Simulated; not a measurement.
# HfC: stress in a strained cell, part 2 of 2

HfC is deformed so: equal xx and yy strain of -1 %. What stress and forces result, by LAPW, PAW and all-electron datasets made for the crystal?

DFT LDA; a database cell (COD). «Crystal datasets» are all-electron PAW datasets made for this crystal. Earlier steps stand in the parts before.

**5. Datasets made for this crystal**

The input, input.yaml:

```yaml
crystal:
  lattice:
    - [0.0, 2.30175, 2.325]
    - [2.30175, 0.0, 2.325]
    - [2.30175, 2.30175, 0.0]
  atoms:
    - { symbol: Hf, position: [0.5, 0.5, 0.5] }
    - { symbol: C, position: [0.0, 0.0, 0.0] }
kpoints:
  mp_grid: { grid: [12, 12, 12] }
scf:
  occupations: { method: fermi_dirac, width: 0.05 }
hamiltonian:
  xc: lda
  pseudopotentials: { kind: all_electron, datasets: crystal }
output:
  forces: true
  stress: true
  eigenvalues: true
  efg: { contact_densities: true }
```

Launch:

```sh
$ dft run input.yaml --threads 1 --pin off --max-ram 3072MiB --backend cpu --events-out ev --progress --plain --runs-dir out
```

Log:

```text
hamiltonian.pseudopotentials.datasets: crystal makes datasets for this crystal and solves the spheres of its atoms anew in each pass: cutoff 400.0 eV, the density's 1600.0 eV; for an error of 0.50 meV an atom under PBE, 1.0 meV for the cell; an energy difference from a run of another recipe may be off by several times the error for the cell, under r2SCAN by more, where some 0.1 meV an atom stays at smaller errors; C in spheres of 0.921 Å, 4 of its electrons in bands; Hf in spheres of 1.376 Å, 26 of its electrons in bands
Hf: output.efg is read without spin–orbit coupling, which moves field gradients at and beside such atoms by some per cent and up to a factor of two; PAW files take it under magnetization.noncollinear and magnetization.spin_orbit
Engine: dft
Pseudopotentials: kind: all_electron
Pseudopotential: Hf, paw, valence charge 26, recommended cutoff 400 eV (normal), Koelling and Harmon's equation, gaussian nucleus
Pseudopotential: C, paw, valence charge 4, recommended cutoff 400 eV (normal), Koelling and Harmon's equation, gaussian nucleus
Functional definition: SPW92
  exchange = slater_x
  correlation = pw_c
Crystal: 2 atoms, lattice volume = 24.636 Å³
Basis set: ecut = 400 eV, 459 PW (Γ)
Bands: 19, of which v1, the nominal top of the filled ones, is band 15 counted from 1 (14 counted from 0)
Symmetry: 16 space group operations
Space group: I4/mmm (ITA 139), of the structure as read, at distance tolerance 2.9e-5 Å
k-points: 163 of 1728
Non-local potential: Hf, projectors of the file, l = 0: 2, l = 1: 2, l = 2: 1, l = 3: 2
Non-local potential: C, projectors of the file, l = 0: 1, l = 1: 1
PAW form: soft (Blöchl's): semilocal exchange-correlation on the pseudo side does not see the compensation charge
PAW one-centre angular grid: Hf, 590 points (default); XC on its mesh's 1825 points in the sphere
PAW one-centre angular grid: C, 110 points (default); XC on its mesh's 1943 points in the sphere
Initial density: superposition of atomic densities (neutral atoms: chi_scale 0, normalization atom)
Initial wavefunctions: pseudopotential atomic-orbital guess
Functional: x = slater, c = lda
iter 1 solved again at ethr=2.84e-2 eV; its pass at ethr=1.00e-1 eV (dr2=8.51e0 eV) is discarded
SCF iter   1: F=—  HF=-411038.665481 eV  |F-HF|=—  |Δ(HF+E_count)|=         —  Δρ=1.49e-1  dr2=7.82e0  ethr=2.84e-2  ⟨swp⟩=2.0  Hψ=14382  notcnv=0
preconditioner: auto → Kerker (q_TF=auto, 2.819 Å⁻¹)  [metal: Δε(μ)=0.032 eV  Ē_g=17.725 eV  σ=0.050 eV  W_gap=0.16  n_scr=14 (ndim 8)  ℏωp=39.6 eV  f_vac=0.000  D(μ)=0.10/eV (n_scr^D=0)]
SCF iter   2: F=—  HF=-411037.117017 eV  |F-HF|=—  |Δ(HF+E_count)|=    1.55e0  Δρ=5.05e-2  dr2=9.36e-1  ethr=2.61e-2  ⟨swp⟩=3.0  Hψ=6838  notcnv=0  defer=1
preconditioner: auto → none  [insulator: Δε(μ)=0.159 eV  Ē_g=17.914 eV  σ=0.050 eV  W_gap=0.60  n_scr=14 (ndim 8)  ℏωp=39.6 eV  f_vac=0.000  D(μ)=0.22/eV (n_scr^D=0)  ε∞_Penn≈5.9]
SCF iter   3: F=—  HF=-411036.881118 eV  |F-HF|=—  |Δ(HF+E_count)|=   2.36e-1  Δρ=2.20e-2  dr2=1.02e-1  ethr=3.12e-3  ⟨swp⟩=3.1  Hψ=7516  notcnv=0  defer=1
iter 4 solved again at ethr=2.45e-5 eV; its pass at ethr=3.40e-4 eV (dr2=7.35e-3 eV) is discarded
SCF iter   4: F=—  HF=-411036.879888 eV  |F-HF|=—  |Δ(HF+E_count)|=   1.23e-3  Δρ=6.35e-3  dr2=7.21e-3  ethr=2.45e-5  ⟨swp⟩=2.0  Hψ=13105  notcnv=0  defer=3
SCF iter   5: F=—  HF=-411036.882879 eV  |F-HF|=—  |Δ(HF+E_count)|=   2.99e-3  Δρ=4.20e-3  dr2=5.63e-3  ethr=2.40e-5  ⟨swp⟩=3.0  Hψ=8126  notcnv=0
SCF iter   6: F=—  HF=-411036.879304 eV  |F-HF|=—  |Δ(HF+E_count)|=   3.58e-3  Δρ=2.89e-4  dr2=1.03e-5  ethr=1.88e-5  ⟨swp⟩=3.0  Hψ=8056  notcnv=0
SCF iter   7: F=—  HF=-411036.880845 eV  |F-HF|=—  |Δ(HF+E_count)|=   1.54e-3  Δρ=2.40e-4  dr2=5.68e-6  ethr=3.43e-8  ⟨swp⟩=3.0  Hψ=8895  notcnv=0
SCF iter   8: F=—  HF=-411036.880846 eV  |F-HF|=—  |Δ(HF+E_count)|=   6.17e-7  Δρ=6.34e-5  dr2=1.62e-7  ethr=1.89e-8  ⟨swp⟩=3.0  Hψ=6077  notcnv=0
SCF iter   9: F=-411036.880846 eV  HF=-411036.880846 eV  |F-HF|=5.06e-9  |Δ(HF+E_count)|=   2.02e-7  Δρ=4.51e-6  dr2=5.50e-9  ethr=5.40e-10  ⟨swp⟩=3.0  Hψ=7904  notcnv=0
SCF 1 converged in 9 iterations: F = -411036.880847 eV  dr2 = 5.50e-9
  Residual-converged pass: ⟨swp⟩=3.0  Hψ=5637  notcnv=0  max |occ|·‖R‖ = 5.2e-6 eV (tolerance 5.3e-6 eV)  dr2=5.26e-9  dr2_onsite=3.21e-9  max |Δocc| = 7.9e-10
SCF converged after 9 iterations
Free energy (F): -411036.880847 eV
Harris-Foulkes:  -411036.880847 eV  (|F-HF|=5.06e-9)
Internal energy: -411036.878364 eV  (E = F + TS)
E sigma→0 (E₀):  -411036.879606 eV
Entropy (-TS):   -0.002482 eV (-1.241 meV/atom)
Past the cutoff: the bands carry plane waves up to 1.75 times it, of which those up to 1.5 times it add -0.000437 eV an atom, each by itself; the spheres take 0.000294 eV an atom off the energy for waves past 1.75 times it
By the cutoff:   a pressure is off by up to 0.009 GPa (1.2 times the spheres' own share and the shells' term, over an atom's volume, and 0.004 GPa: a bound that held against runs at twice the plane waves)
Past the cutoffs: a stress includes 0.0014 GPa for waves and charges beyond them, in addition to the slope of what the spheres take
In the spheres:  the bands' charges fall short by 6.6e-7 e at most (sound up to 1e-3)
Fermi energy:    20.620928 eV
--- Per-component energies (eV) ---
  The terms above E_closure are by the made datasets' own strengths, without shells solved beside the bands.
--- Forces (eV/Å), atoms counted from 1 ---
  atom   1  Hf     0.00000000     0.00000000     0.00000000
  atom   2  C     -0.00000000     0.00000000    -0.00000000
  max |Σ_I F_I| component: 2.37e-29 eV/Å
--- Stress (GPa, compression-positive) ---
       -5.895887       0.000000       0.000000
        0.000000      -5.895887       0.000000
        0.000000       0.000000      -9.954682
  P = ⅓ Tr σ = -7.2488 GPa (-72.488 kbar)
--- PAW observables at the nuclei: V_zz in 10²¹ V/m², potentials from the cell's mean, atoms counted from 1 ---
  atom   1  Hf V_zz =    +3.911272   η = 0.0000   by run symmetry: allowed
            electrostatic potential = -14179.459408 V   contact ρ = 7496515.383491 e/Å³
  atom   2  C  V_zz =    +0.137671   η = 0.0000   by run symmetry: allowed
            electrostatic potential = -425.874079 V   contact ρ = 852.860772 e/Å³
--- Band table (eV; the first three rows and the last of 163) ---
  k-point 0: bands = ["-40.4292", "-8.8912", "-8.8813", "-8.8813", "8.2976", "9.5579", "9.5613", "9.5658", "9.5658", "9.6520", "9.6531", "9.6531", "21.6377", "21.6921", "21.6921", "21.7895", "21.8980"]
  k-point 1: bands = ["-40.4262", "-8.9377", "-8.8930", "-8.8860", "8.4737", "9.5606", "9.5656", "9.5701", "9.5701", "9.6483", "9.6489", "9.6530", "20.5088", "20.8066", "20.8619", "22.1847", "22.2325"]
  k-point 2: bands = ["-40.4180", "-9.0785", "-8.9081", "-8.8986", "8.9562", "9.5682", "9.5790", "9.5819", "9.6016", "9.6378", "9.6380", "9.6535", "19.0489", "19.7084", "19.7560", "22.7389", "22.7712"]
  k-point 162: bands = ["-40.3706", "-9.5338", "-9.1262", "-9.1262", "9.5948", "9.5955", "9.5955", "9.6200", "9.6229", "9.6238", "9.6238", "10.2119", "17.9756", "18.6792", "20.6112", "20.6112", "25.9053"]
```

It took 17 s on 1 thread of Intel Xeon Platinum 8488C (Sapphire Rapids), shared host; peak memory 0.68 GiB.

In short: pressure -7.25 GPa; no gap; Vzz Hf1 3.91 (η = 0.00), C2 0.14 (η = 0.00) (10²¹ V/m²).

**6. Side by side**

Stress (GPa, compression positive):

```
          method     xx     yy      zz    yz    xz    xy
            LAPW  -5.89  -5.89   -9.95  0.00  0.00  0.00
             PAW  -5.98  -5.98  -10.04  0.00  0.00  0.00
crystal datasets  -5.90  -5.90   -9.95  0.00  0.00  0.00
```

| method | pressure (GPa) | Vzz Hf1 (10²¹ V/m²) | Vzz C2 (10²¹ V/m²) | SCF cycles, all passes |
| --- | --- | --- | --- | --- |
| LAPW | -7.25 | – | – | 10 |
| PAW | -7.33 | 3.90 | 0.14 | 8 |
| crystal datasets | -7.25 | 3.91 | 0.14 | 9 |

**7. Summary of results**

This closing draws on all 2 parts.

| quantity | value |
| --- | --- |
| pressure | LAPW -7.25, PAW -7.33, crystal datasets -7.25 GPa |
| largest shear or deviatoric stress (LAPW) | 2.71 GPa |

**Reading.** The largest part of the stress beyond the pressure is 2.71 GPa in size, in the zz component; the atoms are carried along and not relaxed. No run of the undeformed cell stands beside it, so the pressure holds what the given cell had before the change. PAW: stress within 0.09 GPa of LAPW. Crystal datasets: stress within 0.01 GPa of LAPW. Spin-orbit coupling is left out, though the cell holds Hf; in elements this heavy it can shift bands and gaps by tenths of an eV.
